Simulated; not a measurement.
# LiNd: one candidate of a structure search, part 2 of 3

Where does this trial cell of LiNd go when cell and atoms are let free?

DFT PBE, scalar-relativistic, plane waves, PAW; 4f electrons in the core of a trivalent norm-conserving potential. The steps go on from the part before.

## Step 3: A loose first relaxation

Input file input.yaml:

```yaml
crystal:
  lattice:
    - [0.0, 2.77224095, 2.77224095]
    - [2.77224095, 0.0, 2.77224095]
    - [2.77224095, 2.77224095, 0.0]
  atoms:
    - { symbol: Li, position: [0.75, 0.75, 0.75] }
    - { symbol: Nd, position: [0.0, 0.0, 0.0] }
basis:
  ecutwfc: 660
kpoints:
  mp_grid: { grid: [6, 6, 6] }
hamiltonian:
  xc: pbe
  pseudopotentials:
    kind: paw
    paw: { Nd: "pseudopotentials/pbe/nc/lanthanide_3plus/Nd.nc.paw" }
scf:
  occupations: { method: gaussian, width: 0.1 }
  lower_state_search: "off"
output:
  forces: true
  stress: true
  eigenvalues: true
relax:
  adjacent_minimum: "off"
  f_tol: 0.04
  max_steps: 70
  cell: { stress_tol: 0.4 }
```

Command:

```console
> dft run input.yaml --threads 1 --pin off --max-ram 2560MiB --backend cpu --events-out ev --progress --plain --runs-dir out
```

Standard output:

```text
Warning: RAYON_NUM_THREADS=1 ignored (pool sized by the plan → 1); use --threads N
Nd: read from a norm-conserving record beside PAW files; such a site has no one-centre terms, and under a hybrid no exact exchange with its core (scaled_semilocal), whatever hamiltonian.pseudopotentials.frozen_core_exchange says
Engine: dft, aarch64-unknown-linux-gnu
Pseudopotentials: kind: paw
Pseudopotential: Li, paw, valence charge 3, recommended cutoff 420 eV (normal), Li.paw
Pseudopotential: Nd, nc, valence charge 11, recommended cutoff 653.07327 eV (normal), <dir>
Functional definition: PBE
  parameter kappa = 0.804
  parameter beta = 0.06672455060314922
  exchange = pbe_x(kappa = kappa, mu = beta*pi^2/3)
  correlation = pbe_c(beta = beta)
Crystal: 2 atoms, lattice volume = 42.611 Å³
Basis set: ecut = 660 eV, 1639 PW (Γ), exchange–correlation on 72×72×72 points (8 copies of the dense FFT grid, shifted against one another)
Bands: 11, of which v1, the nominal top of the filled ones, is band 7 counted from 1 (6 counted from 0)
Symmetry: 24 space group operations
Space group: F-43m (ITA 216), of the structure as read, at distance tolerance 3.5e-5 Å
k-points: 16 of 216 (time reversal used)
Non-local potential: Li, projectors of the file, l = 0: 3, l = 1: 2, l = 2: 1
Non-local potential: Nd, projectors of the file, l = 0: 2, l = 1: 2, l = 2: 2, l = 3: 1
PAW form: soft (Blöchl's): semilocal exchange-correlation on the pseudo side does not see the compensation charge
PAW one-centre angular grid: Li, 110 points (default); XC on 64 Gauss nodes
Initial density: superposition of atomic densities (chi_scale 0.1, normalization cell, long waves kept (reshape's long-wave potential 0.00 eV rms))
Initial wavefunctions: pseudopotential atomic-orbital guess
Functional: x = pbe(κ = 0.804, μ = 0.2195149727645171), c = pbe(β = 0.06672455060314922)
SCF iter   1: F=—  HF=-1241.449734 eV  |F-HF|=—  |Δ(HF+E_count)|=         —  Δρ=1.57e-2  dr2=7.27e-2  ethr=3.10e-3  ⟨swp⟩=5.8  Hψ=966  notcnv=0
preconditioner: auto → none  [metal: Δε(μ)=0.036 eV  Ē_g=3.356 eV  σ=0.100 eV  W_gap=0.19  n_scr=8 (ndim 8)  ℏωp=11.4 eV  f_vac=0.000  D(μ)=2.83/eV (n_scr^D=26)  sad-step TF]
SCF iter   2: F=—  HF=-1241.372120 eV  |F-HF|=—  |Δ(HF+E_count)|=   7.76e-2  Δρ=9.09e-3  dr2=2.42e-2  ethr=5.19e-4  ⟨swp⟩=1.9  Hψ=342  notcnv=0
SCF iter   3: F=—  HF=-1241.356664 eV  |F-HF|=—  |Δ(HF+E_count)|=   1.55e-2  Δρ=9.63e-4  dr2=3.01e-4  ethr=1.73e-4  ⟨swp⟩=2.1  Hψ=337  notcnv=0
SCF iter   4: F=—  HF=-1241.356608 eV  |F-HF|=—  |Δ(HF+E_count)|=   5.60e-5  Δρ=4.10e-4  dr2=2.79e-5  ethr=2.15e-6  ⟨swp⟩=2.2  Hψ=252  notcnv=0
SCF iter   5: F=—  HF=-1241.356606 eV  |F-HF|=—  |Δ(HF+E_count)|=   2.73e-6  Δρ=6.05e-5  dr2=8.29e-7  ethr=1.99e-7  ⟨swp⟩=2.6  Hψ=235  notcnv=0
SCF iter   6: F=-1241.356605 eV  HF=-1241.356605 eV  |F-HF|=2.54e-8  |Δ(HF+E_count)|=   2.55e-7  Δρ=1.63e-5  dr2=6.64e-8  ethr=7.14e-10  ⟨swp⟩=6.0  Hψ=907  notcnv=0
SCF 1 converged in 6 iterations: F = -1241.356605 eV  dr2 = 6.64e-8
relax step   1: F+E_penalty+E_count = -1241.35660523 eV  Δ(F+E_penalty+E_count) = +0.000e0 eV  max|allowed force component| = 2.776e-17 eV/Å  Δτ_max = 0.0000 Å  P = +13.946 GPa  Ω = 42.611 Å³  (6 SCF iters, dr2 threshold 1.00e-7 eV, accepted)
Crystal: 2 atoms, lattice volume = 49.152 Å³
Basis set: ecut = 660 eV, 1917 PW (Γ), exchange–correlation on 72×72×72 points (8 copies of the dense FFT grid, shifted against one another)
Initial density: handed on by an earlier stage of this run
Initial wavefunctions: those handed on with the density
iter 1 solved again at ethr=1.07e-4 eV; its pass at ethr=3.10e-3 eV (dr2=1.49e-2 eV) is discarded
SCF iter   1: F=—  HF=-1241.805729 eV  |F-HF|=—  |Δ(HF+E_count)|=         —  Δρ=5.76e-3  dr2=1.43e-2  ethr=1.07e-4  ⟨swp⟩=1.2  Hψ=1398  notcnv=0
preconditioner: auto → none  [insulator: Δε(μ)=0.104 eV  Ē_g=2.928 eV  σ=0.100 eV  W_gap=0.51  n_scr=14 (ndim 8)  ℏωp=10.6 eV  f_vac=0.000  D(μ)=2.59/eV (n_scr^D=26)  ε∞_Penn≈14.1]
SCF iter   2: F=—  HF=-1241.801339 eV  |F-HF|=—  |Δ(HF+E_count)|=   4.39e-3  Δρ=2.38e-3  dr2=2.06e-3  ethr=1.02e-4  ⟨swp⟩=1.9  Hψ=232  notcnv=0
SCF iter   3: F=—  HF=-1241.800825 eV  |F-HF|=—  |Δ(HF+E_count)|=   5.14e-4  Δρ=3.13e-4  dr2=2.70e-5  ethr=1.47e-5  ⟨swp⟩=2.0  Hψ=281  notcnv=0
SCF iter   4: F=—  HF=-1241.800827 eV  |F-HF|=—  |Δ(HF+E_count)|=   1.94e-6  Δρ=4.98e-5  dr2=6.16e-7  ethr=1.93e-7  ⟨swp⟩=2.6  Hψ=296  notcnv=0
SCF iter   5: F=-1241.800827 eV  HF=-1241.800827 eV  |F-HF|=2.63e-8  |Δ(HF+E_count)|=   4.56e-7  Δρ=1.35e-5  dr2=2.80e-8  ethr=1.43e-9  ⟨swp⟩=6.9  Hψ=957  notcnv=0
SCF 2 converged in 5 iterations: F = -1241.800827 eV  dr2 = 2.80e-8
relax step   2: F+E_penalty+E_count = -1241.80082748 eV  Δ(F+E_penalty+E_count) = -4.442e-1 eV  max|allowed force component| = 1.619e-17 eV/Å  Δτ_max = 0.0000 Å  P = +8.439 GPa  Ω = 49.152 Å³  energy of the carried Pulay correction = -1.529e-4 eV  (5 SCF iters, dr2 threshold 2.00e-7 eV, accepted)
Crystal: 2 atoms, lattice volume = 56.330 Å³
Basis set: ecut = 660 eV, 2109 PW (Γ), exchange–correlation on 72×72×72 points (8 copies of the dense FFT grid, shifted against one another)
iter 1 solved again at ethr=1.01e-4 eV; its pass at ethr=3.10e-3 eV (dr2=1.42e-2 eV) is discarded
SCF iter   1: F=—  HF=-1242.092799 eV  |F-HF|=—  |Δ(HF+E_count)|=         —  Δρ=4.62e-3  dr2=1.37e-2  ethr=1.01e-4  ⟨swp⟩=1.4  Hψ=1387  notcnv=0
preconditioner: auto → Kerker (q_TF=auto, 2.163 Å⁻¹)  [metal: Δε(μ)=0.048 eV  Ē_g=2.622 eV  σ=0.100 eV  W_gap=0.26  n_scr=14 (ndim 8)  ℏωp=9.9 eV  f_vac=0.000  D(μ)=3.52/eV (n_scr^D=26)]
SCF iter   2: F=—  HF=-1242.090396 eV  |F-HF|=—  |Δ(HF+E_count)|=   2.40e-3  Δρ=2.82e-3  dr2=6.25e-3  ethr=9.81e-5  ⟨swp⟩=1.0  Hψ=176  notcnv=0
SCF iter   3: F=—  HF=-1242.088690 eV  |F-HF|=—  |Δ(HF+E_count)|=   1.71e-3  Δρ=4.85e-4  dr2=1.76e-4  ethr=4.47e-5  ⟨swp⟩=2.5  Hψ=297  notcnv=0
SCF iter   4: F=—  HF=-1242.088655 eV  |F-HF|=—  |Δ(HF+E_count)|=   3.51e-5  Δρ=8.00e-5  dr2=3.93e-6  ethr=1.26e-6  ⟨swp⟩=2.8  Hψ=272  notcnv=0
SCF iter   5: F=—  HF=-1242.088655 eV  |F-HF|=—  |Δ(HF+E_count)|=   4.55e-7  Δρ=2.99e-5  dr2=8.00e-7  ethr=2.81e-8  ⟨swp⟩=2.6  Hψ=290  notcnv=0
SCF iter   6: F=-1242.088655 eV  HF=-1242.088655 eV  |F-HF|=2.35e-8  |Δ(HF+E_count)|=   3.20e-8  Δρ=9.90e-6  dr2=4.58e-8  ethr=1.43e-9  ⟨swp⟩=6.1  Hψ=865  notcnv=0
SCF 3 converged in 6 iterations: F = -1242.088655 eV  dr2 = 4.58e-8
relax step   3: F+E_penalty+E_count = -1242.08865503 eV  Δ(F+E_penalty+E_count) = -2.878e-1 eV  max|allowed force component| = 4.944e-17 eV/Å  Δτ_max = 0.0000 Å  P = +4.703 GPa  Ω = 56.330 Å³  energy of the carried Pulay correction = -2.976e-4 eV  (6 SCF iters, dr2 threshold 2.00e-7 eV, accepted)
Crystal: 2 atoms, lattice volume = 64.174 Å³
Basis set: ecut = 660 eV, 2445 PW (Γ), exchange–correlation on 72×72×72 points (8 copies of the dense FFT grid, shifted against one another)
iter 1 solved again at ethr=8.06e-5 eV; its pass at ethr=3.10e-3 eV (dr2=1.13e-2 eV) is discarded
SCF iter   1: F=—  HF=-1242.249764 eV  |F-HF|=—  |Δ(HF+E_count)|=         —  Δρ=3.56e-3  dr2=1.09e-2  ethr=8.06e-5  ⟨swp⟩=2.8  Hψ=1479  notcnv=0
preconditioner: auto → Kerker (q_TF=auto, 2.117 Å⁻¹)  [metal: Δε(μ)=0.023 eV  Ē_g=2.373 eV  σ=0.100 eV  W_gap=0.13  n_scr=14 (ndim 8)  ℏωp=9.3 eV  f_vac=0.000  D(μ)=3.32/eV (n_scr^D=26)]
SCF iter   2: F=—  HF=-1242.248143 eV  |F-HF|=—  |Δ(HF+E_count)|=   1.62e-3  Δρ=2.22e-3  dr2=5.23e-3  ethr=7.77e-5  ⟨swp⟩=1.0  Hψ=176  notcnv=0
SCF iter   3: F=—  HF=-1242.246713 eV  |F-HF|=—  |Δ(HF+E_count)|=   1.43e-3  Δρ=3.69e-4  dr2=7.19e-5  ethr=3.74e-5  ⟨swp⟩=2.1  Hψ=223  notcnv=0
SCF iter   4: F=—  HF=-1242.246721 eV  |F-HF|=—  |Δ(HF+E_count)|=   7.83e-6  Δρ=6.73e-5  dr2=1.83e-6  ethr=5.14e-7  ⟨swp⟩=2.2  Hψ=289  notcnv=0
SCF iter   5: F=—  HF=-1242.246721 eV  |F-HF|=—  |Δ(HF+E_count)|=   8.03e-7  Δρ=2.17e-5  dr2=3.92e-7  ethr=1.43e-9  ⟨swp⟩=7.7  Hψ=1005  notcnv=0
SCF iter   6: F=-1242.246721 eV  HF=-1242.246721 eV  |F-HF|=9.53e-9  |Δ(HF+E_count)|=   1.10e-7  Δρ=5.85e-6  dr2=3.33e-8  ethr=1.43e-9  ⟨swp⟩=4.2  Hψ=614  notcnv=0
SCF 4 converged in 6 iterations: F = -1242.246721 eV  dr2 = 3.33e-8
relax step   4: F+E_penalty+E_count = -1242.24672144 eV  Δ(F+E_penalty+E_count) = -1.581e-1 eV  max|allowed force component| = 1.619e-17 eV/Å  Δτ_max = 0.0000 Å  P = +1.889 GPa  Ω = 64.174 Å³  energy of the carried Pulay correction = -4.340e-4 eV  (6 SCF iters, dr2 threshold 2.00e-7 eV, accepted)
Crystal: 2 atoms, lattice volume = 70.775 Å³
Basis set: ecut = 660 eV, 2733 PW (Γ), exchange–correlation on 72×72×72 points (8 copies of the dense FFT grid, shifted against one another)
iter 1 solved again at ethr=2.24e-5 eV; its pass at ethr=3.10e-3 eV (dr2=3.13e-3 eV) is discarded
SCF iter   1: F=—  HF=-1242.283754 eV  |F-HF|=—  |Δ(HF+E_count)|=         —  Δρ=1.90e-3  dr2=3.09e-3  ethr=2.24e-5  ⟨swp⟩=1.9  Hψ=1431  notcnv=0
preconditioner: auto → Kerker (q_TF=auto, 2.083 Å⁻¹)  [metal: Δε(μ)=0.073 eV  Ē_g=2.215 eV  σ=0.100 eV  W_gap=0.38  n_scr=14 (ndim 8)  ℏωp=8.8 eV  f_vac=0.000  D(μ)=3.07/eV (n_scr^D=26)]
SCF iter   2: F=—  HF=-1242.283374 eV  |F-HF|=—  |Δ(HF+E_count)|=   3.80e-4  Δρ=1.18e-3  dr2=1.48e-3  ethr=2.20e-5  ⟨swp⟩=1.0  Hψ=176  notcnv=0
SCF iter   3: F=—  HF=-1242.282989 eV  |F-HF|=—  |Δ(HF+E_count)|=   3.86e-4  Δρ=2.04e-4  dr2=1.57e-5  ethr=1.05e-5  ⟨swp⟩=2.0  Hψ=207  notcnv=0
SCF iter   4: F=—  HF=-1242.282993 eV  |F-HF|=—  |Δ(HF+E_count)|=   4.78e-6  Δρ=4.34e-5  dr2=1.05e-6  ethr=1.12e-7  ⟨swp⟩=2.1  Hψ=292  notcnv=0
SCF iter   5: F=-1242.282993 eV  HF=-1242.282993 eV  |F-HF|=5.72e-9  |Δ(HF+E_count)|=   4.78e-7  Δρ=1.29e-5  dr2=1.07e-7  ethr=1.43e-9  ⟨swp⟩=6.4  Hψ=953  notcnv=0
SCF 5 converged in 5 iterations: F = -1242.282993 eV  dr2 = 1.07e-7
relax step   5: F+E_penalty+E_count = -1242.28299293 eV  Δ(F+E_penalty+E_count) = -3.627e-2 eV  max|allowed force component| = 1.041e-17 eV/Å  Δτ_max = 0.0000 Å  P = -0.084 GPa  Ω = 70.775 Å³  energy of the carried Pulay correction = -5.346e-4 eV  (5 SCF iters, dr2 threshold 2.00e-7 eV, accepted)
Basis set: ecut = 660 eV, 2733 PW (Γ), exchange–correlation on 80×80×80 points (8 copies of the dense FFT grid, shifted against one another)
Initial wavefunctions: pseudopotential atomic-orbital guess (no wavefunctions were taken with the density)
iter 1 solved again at ethr=1.39e-6 eV; its pass at ethr=3.10e-3 eV (dr2=1.94e-4 eV) is discarded
SCF iter   1: F=—  HF=-1242.330075 eV  |F-HF|=—  |Δ(HF+E_count)|=         —  Δρ=1.42e-3  dr2=1.77e-4  ethr=1.39e-6  ⟨swp⟩=3.1  Hψ=1399  notcnv=0
preconditioner: auto → Kerker (q_TF=auto, 2.083 Å⁻¹)  [metal: Δε(μ)=0.069 eV  Ē_g=2.210 eV  σ=0.100 eV  W_gap=0.36  n_scr=14 (ndim 8)  ℏωp=8.8 eV  f_vac=0.000  D(μ)=3.12/eV (n_scr^D=26)]
SCF iter   2: F=—  HF=-1242.330594 eV  |F-HF|=—  |Δ(HF+E_count)|=   5.19e-4  Δρ=7.39e-4  dr2=4.71e-5  ethr=1.26e-6  ⟨swp⟩=2.0  Hψ=267  notcnv=0
SCF iter   3: F=—  HF=-1242.330789 eV  |F-HF|=—  |Δ(HF+E_count)|=   1.95e-4  Δρ=2.28e-5  dr2=1.30e-7  ethr=3.36e-7  ⟨swp⟩=2.1  Hψ=271  notcnv=0
SCF iter   4: F=—  HF=-1242.330789 eV  |F-HF|=—  |Δ(HF+E_count)|=   1.59e-7  Δρ=2.63e-6  dr2=6.91e-9  ethr=9.29e-10  ⟨swp⟩=2.2  Hψ=277  notcnv=0
SCF iter   5: F=-1242.330789 eV  HF=-1242.330789 eV  |F-HF|=4.37e-10  |Δ(HF+E_count)|=  1.60e-10  Δρ=8.08e-7  dr2=9.85e-10  ethr=9.14e-12  ⟨swp⟩=5.2  Hψ=664  notcnv=0
SCF 6 converged in 5 iterations: F = -1242.330789 eV  dr2 = 9.85e-10
relax step   6: F+E_penalty+E_count = -1242.33078920 eV  Δ(F+E_penalty+E_count) = -4.780e-2 eV  max|allowed force component| = 1.966e-17 eV/Å  Δτ_max = 0.0000 Å  P = +0.878 GPa  Ω = 70.775 Å³  stress off target by 8.78e-1 GPa  SCF on the basis re-selected at this cell (its energy is not comparable with the rows above)  (5 SCF iters)
basis re-selected at this cell: Δ(F+E_penalty+E_count) = -4.780e-2 eV, ΔP = +0.962 GPa vs the last step (what re-selecting the basis moved, of the pressure what is left beyond the Pulay correction that the steps carried, after the strain that the cell walked since its last selection, with what the two solves' SCF thresholds leave and, on support functions, any second-order correction that the steps lacked; it is no measure of the basis error at this ecutwfc). The dense FFT grid was sized anew with the basis: this SCF ran on 40×40×40 points, the steps before it on 36×36×36, so part of this shift can come from that change (see relax.cell in the input reference). This SCF's stress stands 8.78e-1 GPa from its target on what of the cell is left free (relax.cell.stress_tol is 4.00e-1 GPa) and its largest allowed force component is 1.97e-17 eV/Å (relax.f_tol is 4.00e-2 eV/Å): not within both, so this SCF does not close the relaxation
Crystal: 2 atoms, lattice volume = 74.053 Å³
Basis set: ecut = 660 eV, 2741 PW (Γ), exchange–correlation on 80×80×80 points (8 copies of the dense FFT grid, shifted against one another)
iter 1 solved again at ethr=2.40e-6 eV; its pass at ethr=3.10e-3 eV (dr2=3.37e-4 eV) is discarded
SCF iter   1: F=—  HF=-1242.342440 eV  |F-HF|=—  |Δ(HF+E_count)|=         —  Δρ=6.53e-4  dr2=3.40e-4  ethr=2.40e-6  ⟨swp⟩=3.5  Hψ=1387  notcnv=0
preconditioner: auto → Kerker (q_TF=auto, 2.067 Å⁻¹)  [metal: Δε(μ)=0.073 eV  Ē_g=2.139 eV  σ=0.100 eV  W_gap=0.39  n_scr=14 (ndim 8)  ℏωp=8.6 eV  f_vac=0.000  D(μ)=3.18/eV (n_scr^D=26)]
SCF iter   2: F=—  HF=-1242.342384 eV  |F-HF|=—  |Δ(HF+E_count)|=   5.59e-5  Δρ=3.95e-4  dr2=1.56e-4  ethr=2.40e-6  ⟨swp⟩=1.0  Hψ=176  notcnv=0
SCF iter   3: F=—  HF=-1242.342344 eV  |F-HF|=—  |Δ(HF+E_count)|=   4.04e-5  Δρ=5.53e-5  dr2=2.88e-6  ethr=1.11e-6  ⟨swp⟩=2.0  Hψ=204  notcnv=0
SCF iter   4: F=-1242.342343 eV  HF=-1242.342343 eV  |F-HF|=4.91e-9  |Δ(HF+E_count)|=   3.26e-7  Δρ=1.11e-5  dr2=1.76e-7  ethr=1.43e-9  ⟨swp⟩=4.9  Hψ=1042  notcnv=0
SCF 7 converged in 4 iterations: F = -1242.342343 eV  dr2 = 1.76e-7
relax step   7: F+E_penalty+E_count = -1242.34234348 eV  Δ(F+E_penalty+E_count) = -1.155e-2 eV  max|allowed force component| = 2.082e-17 eV/Å  Δτ_max = 0.0000 Å  P = +0.274 GPa  Ω = 74.053 Å³  energy of the carried Pulay correction = -8.073e-5 eV  (4 SCF iters, dr2 threshold 2.00e-7 eV, accepted)
iter 1 solved again at ethr=7.20e-8 eV; its pass at ethr=3.10e-3 eV (dr2=1.01e-5 eV) is discarded
SCF iter   1: F=—  HF=-1242.342376 eV  |F-HF|=—  |Δ(HF+E_count)|=         —  Δρ=3.58e-5  dr2=1.85e-7  ethr=7.20e-8  ⟨swp⟩=3.9  Hψ=1539  notcnv=0
preconditioner: auto → Kerker (q_TF=auto, 2.067 Å⁻¹)  [metal: Δε(μ)=0.073 eV  Ē_g=2.137 eV  σ=0.100 eV  W_gap=0.39  n_scr=14 (ndim 8)  ℏωp=8.6 eV  f_vac=0.000  D(μ)=3.19/eV (n_scr^D=26)]
SCF iter   2: F=—  HF=-1242.342386 eV  |F-HF|=—  |Δ(HF+E_count)|=   9.47e-6  Δρ=1.89e-5  dr2=1.00e-7  ethr=1.32e-9  ⟨swp⟩=1.9  Hψ=232  notcnv=0
SCF iter   3: F=—  HF=-1242.342389 eV  |F-HF|=—  |Δ(HF+E_count)|=   2.93e-6  Δρ=5.78e-6  dr2=4.72e-9  ethr=7.14e-10  ⟨swp⟩=2.0  Hψ=286  notcnv=0
SCF iter   4: F=-1242.342389 eV  HF=-1242.342389 eV  |F-HF|=3.02e-9  |Δ(HF+E_count)|=   3.34e-7  Δρ=8.16e-7  dr2=3.52e-10  ethr=9.14e-12  ⟨swp⟩=5.8  Hψ=772  notcnv=0
SCF 8 converged in 4 iterations: F = -1242.342389 eV  dr2 = 3.52e-10
relax step   8: F+E_penalty+E_count = -1242.34238904 eV  Δ(F+E_penalty+E_count) = -4.556e-5 eV  max|allowed force component| = 2.082e-17 eV/Å  Δτ_max = 0.0000 Å  P = +0.271 GPa  Ω = 74.053 Å³  stress off target by 2.71e-1 GPa  SCF on the basis re-selected at this cell (its energy is not comparable with the rows above)  (4 SCF iters)
basis re-selected at this cell: Δ(F+E_penalty+E_count) = -4.556e-5 eV, ΔP = -0.004 GPa vs the last step (what re-selecting the basis moved, of the pressure what is left beyond the Pulay correction that the steps carried, after the strain that the cell walked since its last selection, with what the two solves' SCF thresholds leave and, on support functions, any second-order correction that the steps lacked; it is no measure of the basis error at this ecutwfc). This SCF's stress stands 2.71e-1 GPa from its target on what of the cell is left free (relax.cell.stress_tol is 4.00e-1 GPa) and its largest allowed force component is 2.08e-17 eV/Å (relax.f_tol is 4.00e-2 eV/Å): within both
SCF converged after 4 iterations
Free energy (F): -1242.342389 eV
Harris-Foulkes:  -1242.342389 eV  (|F-HF|=3.02e-9)
Internal energy: -1242.326424 eV  (E = F + TS)
E sigma→0 (E₀):  -1242.334407 eV
Entropy (-TS):   -0.015965 eV (-7.982 meV/atom)
Fermi energy:    4.669505 eV
--- Per-component energies (eV) ---
  E_band       = -229.495324
  E_kinetic    = 258.939078
  E_local      = -767.257361  (includes V_loc(G=0)·N_el)
  E_nonlocal   = 19.130246
  E_hartree    = 230.615062
  E_xc         = -261.763553
  E_vxc        = -189.039628  (∫ρ·V_xc dr)
  E_paw        = -21.064258  (= ΣΔE_a)
  E_vpaw       = -12.497911  (= ΣTr[D̂ρ^β])
  E_aug_tail   = -0.000051  (compensation charges beyond the density's cutoff)
  E_ewald      = -700.925587
  E_smearing   = -0.015965  (= −TS)
  E_closure    = 0.000000  (closes the sum)
  Σ components = -1242.342389   (vs F -1242.342389, Δ=0.00e0)
--- Forces (eV/Å), atoms counted from 1 ---
  atom   1  Li     0.00000000     0.00000000     0.00000000
  atom   2  Nd     0.00000000    -0.00000000    -0.00000000
  max |Σ_I F_I| component: 2.47e-17 eV/Å
--- Stress (GPa, compression-positive) ---
        0.270743       0.000000       0.000000
        0.000000       0.270743       0.000000
        0.000000       0.000000       0.270743
  P = ⅓ Tr σ = 0.2707 GPa (2.707 kbar)
--- Band table (eV; the first three rows and the last of 16) ---
  k-point 0: bands = ["-41.9620", "-34.3132", "-15.3192", "-15.3192", "-15.3192", "1.4526", "4.7882", "4.7882", "4.7882", "6.4209", "6.4209"]
  k-point 1: bands = ["-41.9619", "-34.3126", "-15.3386", "-15.3225", "-15.3225", "1.7760", "4.6937", "4.9269", "4.9269", "6.3286", "6.3286"]
  k-point 2: bands = ["-41.9617", "-34.3113", "-15.3770", "-15.3291", "-15.3291", "2.5964", "4.5394", "5.0298", "5.0298", "6.5620", "6.5620"]
  k-point 15: bands = ["-41.9615", "-34.3099", "-15.3805", "-15.3614", "-15.3525", "3.7619", "4.4425", "5.1033", "5.5222", "6.9348", "6.9658"]
--- Relaxed structure (6 steps of the walk, 6 accepted, 2 SCFs on fresh bases) ---
  F+E_penalty+E_count = -1242.34238904 eV   max|allowed force component| = 2.082e-17 eV/Å   (the final SCF, on the basis selected at the relaxed cell)
  cell:  # Å, volume = 74.0531 Å³
    - [-1.2228892878949416e-33, 3.333018458557965, 3.333018458557965]
    - [3.333018458557965, 2.435587831724092e-32, 3.333018458557965]
    - [3.333018458557965, 3.333018458557965, 1.131172591302821e-32]
  atoms:
    - { symbol: Li, position: [0.75, 0.75, 0.75] }
    - { symbol: Nd, position: [1.0362899734157764e-33, -2.952558024815898e-34, -1.2794418107535563e-33] }
```

It took 18 s on 1 thread of Arm Neoverse V1, shared host; peak memory 0.33 GiB.

The steps of the relaxation:

```
step  energy from step 1 (eV/cell)  largest force component (eV/Å)  pressure (GPa)  volume (Å³)
   1                        0.0000                          0.0000           13.95        42.61
   2                       -0.4442                          0.0000            8.44        49.15
   3                       -0.7321                          0.0000            4.70        56.33
   4                       -0.8901                          0.0000            1.89        64.17
   5                       -0.9264                          0.0000           -0.08        70.78
   6                       -0.9742                          0.0000            0.88        70.78
   7                       -0.9857                          0.0000            0.27        74.05
   8                       -0.9858                          0.0000            0.27        74.05
```

Step 1 is the start. Steps 6, 8 each repeat the geometry before them on a plane-wave basis chosen anew, so the energy can jump there without any move.

Lengths and angles in the start's conventional setting:

|  | before | after | change |
| --- | --- | --- | --- |
| a (Å) | 5.544 | 6.666 | +20.2 % |
| b (Å) | 5.544 | 6.666 | +20.2 % |
| c (Å) | 5.544 | 6.666 | +20.2 % |
| volume (Å³/atom) | 21.31 | 37.03 | +73.8 % |
| shortest distance (Å) | 2.401 | 2.886 | +20.2 % |
| space group (0.01 Å) | F-43m | F-43m | same |

The run keeps the 24 symmetry operations of the start, so it could not have lowered the symmetry.

(Continued in part 3 of 3.)
